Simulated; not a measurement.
RbBi:

```
Bi Rb
1.0
     4.68527    0.00000    0.00000
     0.00000    4.68527    0.00000
     0.00000    0.00000    3.85888
Bi Rb
1 1
Cartesian
  0.0000 0.0000 0.0000
  2.3426 2.3426 1.9294
```

The cell comes from a database or a generator and needn't be the stable form of this composition.

```yaml
Program: an electronic-structure code
Task: single point
Functional: PBE
Potentials_or_basis: built-in PAW
Cutoff: "420 eV (not typed: the program's choice for these potentials)"
k_mesh: 6 × 6 × 7
Occupations: fermi-dirac, width 0.05 eV
Spin: no spin polarisation
```

On this cell: pressure -0.4 GPa; largest force under 0.003 eV/Å; band gap on the k mesh none (metal or under the smearing width).

The same run follows on a disturbed copy (atoms moved at random, drawn with an rms of 0.05 Å):

```xyz
2
Lattice="4.6853 0.0000 0.0000 0.0000 4.6853 0.0000 0.0000 0.0000 3.8589" Properties=species:S:1:pos:R:3 pbc="T T T"
Bi    0.0043    0.0191    0.0122
Rb    2.4015    2.3195    1.8636
```

Q: What does the disturbed cell give?

A: The energy (extrapolated to zero smearing) moves by +3.6 meV/atom; pressure -0.3 GPa; largest force 0.140 eV/Å; band gap on the k mesh none (metal or under the smearing width).

Forces in eV/Å, atoms in the order of the input:
```
Bi   0.088 -0.068 -0.085
Rb  -0.088  0.068  0.085
```

Stress tensor (GPa, compression positive):
```
 0.35 -0.02 -0.03
-0.02  0.36  0.02
-0.03  0.02 -1.67
```

Caveats: spin-orbit coupling is left out, which moves the levels of the heavy elements.

Of two timed runs behind this (PBE single point; inputs of 2 atoms), the shorter took 1.6 s of wall time and the longer 8.3 s, on 2 threads of Arm Neoverse V2. Launch command: `dft run input.yaml --threads 2 --pin off --max-ram 5120MiB --backend cpu --events-out ev --progress --plain --runs-dir out`. The hosts were shared, and the program was a development build.
